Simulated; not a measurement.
# NbB (singlet): one geometry, many settings at distance Nb1–B2 = 1.616 Å, part 2 of 2

Gaussian basis; the settings change from run to run. Earlier steps stand in the parts before.

## 8. CCSD(T) on UHF/def2-SVP

File in.yaml:

```yaml
crystal:
  periodic: [false, false, false]
  atoms:
    - {symbol: Nb, position_ang: [0.000000, 0.000000, 0.000000]}
    - {symbol: B, position_ang: [0.000000, 0.000000, 1.616000]}
basis:
  gaussian: {orbitals: def2-SVP}
magnetization: {spin_polarized: true, initial_magnetization: 0}
correlation: {method: ccsd_t, electrons: all, diis_vectors: 12}
```

The run is started by

```
> dft run in.yaml --threads 1 --pin off --events-out ev --progress --plain --max-ram 2393MiB
```

What it wrote:

```text
Functional definition: HF
  name "HF"
  cite "Fock, Z. Phys. 61, 126 (1930) doi:10.1007/BF01340294"
  parent pbe
  exchange = exact_x
  correlation = 0
473 factors; integrals over basis functions are off by at most 5.9e-4 eV
mean field evaluation 1: about -2194.1087 eV, gradient 2.2e1 eV
mean field evaluation 2: about -2194.2667 eV, gradient 2.2e1 eV
mean field evaluation 4: about -2196.6038 eV, gradient 3.9e0 eV
mean field evaluation 8: about -2196.8417 eV, gradient 4.8e-1 eV
mean field evaluation 16: about -2196.8744 eV, gradient 3.1e-6 eV
mean field evaluation 32: about -2197.0981 eV, gradient 3.2e-3 eV
mean field evaluation 64: about -2194.6840 eV, gradient 1.3e1 eV
mean field evaluation 96: about -2196.4751 eV, gradient 2.8e-3 eV
mean field evaluation 128: about -2196.5673 eV, gradient 1.5e-2 eV
mean field evaluation 160: about -2196.8741 eV, gradient 9.4e-2 eV
mean field evaluation 192: about -2195.7058 eV, gradient 3.0e-1 eV
mean field evaluation 224: about -2195.4539 eV, gradient 5.0e-6 eV
mean field evaluation 256: about -2197.0576 eV, gradient 1.5e0 eV
mean field evaluation 288: about -2196.8152 eV, gradient 5.5e0 eV
mean field evaluation 320: about -2195.7500 eV, gradient 6.7e-1 eV
mean field evaluation 352: about -2196.5754 eV, gradient 3.8e0 eV
mean field evaluation 384: about -2197.0977 eV, gradient 2.4e-2 eV
mean field evaluation 416: about -2197.0531 eV, gradient 4.5e-1 eV
mean field evaluation 448: about -2196.6006 eV, gradient 1.5e0 eV
mean field evaluation 480: about -2196.7050 eV, gradient 6.7e-1 eV
mean field evaluation 512: about -2197.0975 eV, gradient 4.3e-2 eV
mean field evaluation 544: about -2193.6363 eV, gradient 1.6e1 eV
mean field evaluation 576: about -2196.5779 eV, gradient 1.3e0 eV
mean field evaluation 608: about -2197.0981 eV, gradient 1.9e-8 eV
mean field evaluation 640: about -2196.1404 eV, gradient 7.2e-1 eV
mean field evaluation 672: about -2194.5458 eV, gradient 8.5e0 eV
mean field evaluation 704: about -2196.4751 eV, gradient 5.1e-4 eV
mean field evaluation 736: about -2195.7811 eV, gradient 3.7e0 eV
mean field evaluation 768: about -2195.7026 eV, gradient 1.2e-2 eV
mean field evaluation 800: about -2195.7026 eV, gradient 2.5e-3 eV
mean field evaluation 832: about -2196.6881 eV, gradient 3.0e-3 eV
mean field evaluation 864: about -2196.5757 eV, gradient 1.5e0 eV
mean field evaluation 896: about -2196.1669 eV, gradient 1.5e0 eV
mean field evaluation 928: about -2196.3075 eV, gradient 2.1e0 eV
mean field evaluation 960: about -2196.0859 eV, gradient 2.0e0 eV
mean field evaluation 992: about -2196.4122 eV, gradient 2.6e-1 eV
mean field evaluation 1024: about -2196.3859 eV, gradient 5.6e-1 eV
mean field evaluation 1056: about -2197.0980 eV, gradient 2.6e-2 eV
mean field evaluation 1088: about -2196.7934 eV, gradient 7.8e-3 eV
mean field evaluation 1120: about -2197.0824 eV, gradient 1.7e-1 eV
mean field evaluation 1152: about -2196.4340 eV, gradient 3.9e-1 eV
mean field evaluation 1184: about -2196.3612 eV, gradient 9.2e-1 eV
mean field evaluation 1216: about -2194.7856 eV, gradient 1.6e-1 eV
mean field evaluation 1248: about -2194.6000 eV, gradient 6.3e-1 eV
mean field evaluation 1280: about -2194.7210 eV, gradient 4.2e-2 eV
mean field evaluation 1312: about -2195.1197 eV, gradient 4.6e-2 eV
mean field evaluation 1344: about -2196.7996 eV, gradient 2.7e-1 eV
mean field evaluation 1376: about -2194.0869 eV, gradient 1.7e0 eV
mean field evaluation 1408: about -2194.2024 eV, gradient 1.1e0 eV
mean field evaluation 1440: about -2194.1208 eV, gradient 4.3e0 eV
mean field evaluation 1472: about -2194.2585 eV, gradient 1.6e1 eV
mean field evaluation 1504: about -2196.7928 eV, gradient 5.4e-2 eV
mean field evaluation 1536: about -2196.7899 eV, gradient 1.3e-1 eV
mean field evaluation 1568: about -2196.5142 eV, gradient 1.7e0 eV
mean field evaluation 1600: about -2196.4247 eV, gradient 2.2e-1 eV
mean field evaluation 1632: about -2196.4023 eV, gradient 9.0e-1 eV
mean field evaluation 1664: about -2196.3997 eV, gradient 2.2e-1 eV
mean field evaluation 1696: about -2196.4438 eV, gradient 4.5e-1 eV
mean field evaluation 1728: about -2196.3705 eV, gradient 4.9e-4 eV
mean field evaluation 1760: about -2196.3972 eV, gradient 2.4e-1 eV
mean field evaluation 1792: about -2196.4110 eV, gradient 2.4e-1 eV
mean field evaluation 1824: about -2196.1760 eV, gradient 6.9e-3 eV
mean field evaluation 1856: about -2196.1760 eV, gradient 6.1e-4 eV
mean field evaluation 1888: about -2196.1908 eV, gradient 3.3e-1 eV
mean field evaluation 1920: about -2196.6266 eV, gradient 5.2e-1 eV
mean field evaluation 1952: about -2196.5810 eV, gradient 6.9e-1 eV
mean field evaluation 1984: about -2195.7233 eV, gradient 9.4e-2 eV
mean field evaluation 2016: about -2195.0142 eV, gradient 5.0e0 eV
mean field evaluation 2048: about -2195.4250 eV, gradient 2.8e-2 eV
mean field evaluation 2080: about -2195.4530 eV, gradient 3.0e-2 eV
mean field evaluation 2112: about -2194.9884 eV, gradient 1.4e1 eV
mean field evaluation 2144: about -2195.4238 eV, gradient 2.9e0 eV
mean field evaluation 2176: about -2195.7026 eV, gradient 2.2e-4 eV
mean field evaluation 2208: about -2195.7207 eV, gradient 1.8e-1 eV
mean field evaluation 2240: about -2196.1760 eV, gradient 1.0e-2 eV
mean field evaluation 2272: about -2195.4251 eV, gradient 4.6e-3 eV
mean field evaluation 2304: about -2195.5097 eV, gradient 2.2e0 eV
mean field evaluation 2336: about -2195.7026 eV, gradient 1.3e-3 eV
mean field evaluation 2368: about -2196.5452 eV, gradient 5.3e-1 eV
mean field evaluation 2400: about -2194.0707 eV, gradient 1.5e1 eV
mean field evaluation 2432: about -2194.4472 eV, gradient 6.7e0 eV
mean field evaluation 2464: about -2195.2943 eV, gradient 9.6e0 eV
mean field evaluation 2496: about -2192.2849 eV, gradient 2.1e1 eV
mean field evaluation 2528: about -2193.4520 eV, gradient 1.1e1 eV
mean field evaluation 2560: about -2192.4756 eV, gradient 1.3e1 eV
mean field evaluation 2592: about -2193.9053 eV, gradient 1.5e1 eV
mean field evaluation 2624: about -2193.1827 eV, gradient 1.0e1 eV
mean field evaluation 2656: about -2192.7636 eV, gradient 1.2e1 eV
mean field evaluation 2688: about -2194.3132 eV, gradient 9.9e0 eV
mean field evaluation 2720: about -2196.0935 eV, gradient 4.0e-1 eV
mean field -2197.09806359 eV, -80.7418645904 hartree, gradient 1.9e-8 eV, S^2 0.738183; 47 other end points of the search recorded, 0 dependent functions left out
determinant -2197.09806359 eV, -80.7418645904 hartree, with singles and doubles -2206.68792853 eV, -81.0942856268 hartree
determinant -2196.79341951 eV, -80.7306691269 hartree, with singles and doubles -2206.09185807 eV, -81.0723804413 hartree
determinant -2196.68812664 eV, -80.7267996854 hartree, with singles and doubles -2205.56254447 eV, -81.0529285253 hartree
determinant -2196.63408326 eV, -80.7248136277 hartree, with singles and doubles -2205.55080264 eV, -81.0524970209 hartree
determinant -2196.60417955 eV, -80.7237146867 hartree, with singles and doubles -2206.01380040 eV, -81.0695118748 hartree
determinant -2196.56735968 eV, -80.7223615812 hartree, with singles and doubles -2205.41102488 eV, -81.0473602831 hartree
determinant -2196.47511921 eV, -80.7189718065 hartree, with singles and doubles -2205.34639482 eV, -81.0449851721 hartree
determinant -2196.37054315 eV, -80.7151287073 hartree, with singles and doubles -2205.40060784 eV, -81.0469774640 hartree
determinant -2196.26211194 eV, -80.7111439339 hartree, with singles and doubles -2205.36152544 eV, -81.0455412123 hartree
determinant -2196.19984119 eV, -80.7088555259 hartree, with singles and doubles -2204.85531450 eV, -81.0269383034 hartree
determinant -2196.17601234 eV, -80.7079798319 hartree, with singles and doubles -2204.82903284 eV, -81.0259724700 hartree
determinant -2195.99162057 eV, -80.7012035594 hartree, with singles and doubles -2204.71409913 eV, -81.0217487342 hartree
determinant -2195.72422181 eV, -80.6913768362 hartree, with singles and doubles -2204.03809244 eV, -80.9969059465 hartree
determinant -2195.70257665 eV, -80.6905813911 hartree, with singles and doubles -2204.58987201 eV, -81.0171834718 hartree
determinant -2195.65973719 eV, -80.6890070700 hartree, with singles and doubles -2204.58055716 eV, -81.0168411572 hartree
determinant -2195.45386059 eV, -80.6814412445 hartree, with singles and doubles -2203.92711819 eV, -80.9928277181 hartree
determinant -2195.42512489 eV, -80.6803852272 hartree, with singles and doubles -2203.90998536 eV, -80.9921980982 hartree
determinant -2195.11995060 eV, -80.6691702788 hartree, with singles and doubles -2204.25246351 eV, -81.0047839380 hartree
determinant -2194.81590116 eV, -80.6579966681 hartree, with singles and doubles -2203.50014849 eV, -80.9771368709 hartree
determinant -2194.73013906 eV, -80.6548449688 hartree, with singles and doubles -2203.48467368 eV, -80.9765681820 hartree
determinant -2194.72159256 eV, -80.6545308909 hartree, with singles and doubles -2203.44379120 eV, -80.9750657789 hartree
determinant -2194.46578297 eV, -80.6451300619 hartree, with singles and doubles -2204.20231821 eV, -81.0029411322 hartree
determinant -2196.87435226 eV, -80.7336433507 hartree, with singles and doubles -2206.74171537 eV, -81.0962622565 hartree
reference -2197.09806359 eV, -80.7418645904 hartree; 9, 9 occupied and 36, 36 virtual orbitals, 473 factors
second order -9.66590387 eV of doubles, -0.00000000 eV of singles
cycle   1  -9.59109844 eV  change   -1.2e-3 eV  update   1.1e-2
cycle   2  -9.59830352 eV  change   -7.2e-3 eV  update   1.0e-2
cycle   3  -9.60564536 eV  change   -7.3e-3 eV  update   8.5e-3
cycle   4  -9.61802410 eV  change   -1.2e-2 eV  update   5.4e-3
cycle   5  -9.63014774 eV  change   -1.2e-2 eV  update   2.4e-3
cycle   6  -9.63366696 eV  change   -3.5e-3 eV  update   1.4e-3
cycle   7  -9.63416235 eV  change   -5.0e-4 eV  update   1.1e-3
cycle   8  -9.63391087 eV  change    2.5e-4 eV  update   7.8e-4
cycle   9  -9.63427424 eV  change   -3.6e-4 eV  update   5.3e-4
cycle  10  -9.63468944 eV  change   -4.2e-4 eV  update   2.0e-4
cycle  11  -9.63464121 eV  change    4.8e-5 eV  update   9.1e-5
cycle  12  -9.63453596 eV  change    1.1e-4 eV  update   4.6e-5
cycle  13  -9.63456184 eV  change   -2.6e-5 eV  update   2.2e-5
cycle  14  -9.63455032 eV  change    1.2e-5 eV  update   1.1e-5
perturbative correction -0.55259414 eV, -0.0203074600 hartree
WARN: the results are in doubt because among natural orbitals the method converges to other amplitudes
Total energy: -2207.28520805 eV, -81.1162352441 hartree
In doubt: among natural orbitals the method converges to other amplitudes
```

Run time: 27 s. Hardware: 1 thread of Arm Neoverse V2, shared host.

From the report: ⟨S²⟩ of the determinant 0.738 (pure singlet: 0.00); correlation -10.1871 eV; T1 0.062; largest double amplitude 0.08. The determinant is far from a pure spin state, so its energy mixes those of several spin states (harmless only where they are near-degenerate, as at dissociation). The program marks this result as in doubt; its last lines say why.

## 9. All runs side by side

 † marks a result that the program doubts.

```tsv
level	correlated	functions	energy (eV)	time
CCSD on UHF/def2-mTZVP	outside noble gas	52	-2203.0711	0.9 s
MP2 on RHF/def2-TZVP	outside noble gas	71	-2204.5513	1.3 s
HF/def2-SVPD		54	-2197.1150	6 s
BCCD(T)/def2-mTZVP (on B3LYP orbitals)	outside noble gas	52	-2203.4192	12 s
CISD/def2-SVP	all	45	-2205.6291	4.4 s
CCSD(T)/def2-SVP (on r2SCAN orbitals)	valence	45	-2207.2816	15 s
CCSD(T) on UHF/def2-SVP †	all	45	-2207.2852	27 s
```

## 10. Results

What follows sums up all 2 parts.

| quantity | value |
| --- | --- |
| runs | 7 |
| quickest | CCSD on UHF/def2-mTZVP, 0.9 s |
| slowest | CCSD(T) on UHF/def2-SVP †, 27 s |

Total energies in different bases, with other cores or another treatment of relativity can't be set against each other. CCSD(T) on UHF/def2-SVP † took 30 times as long as CCSD on UHF/def2-mTZVP; the jobs differ in more than the method.
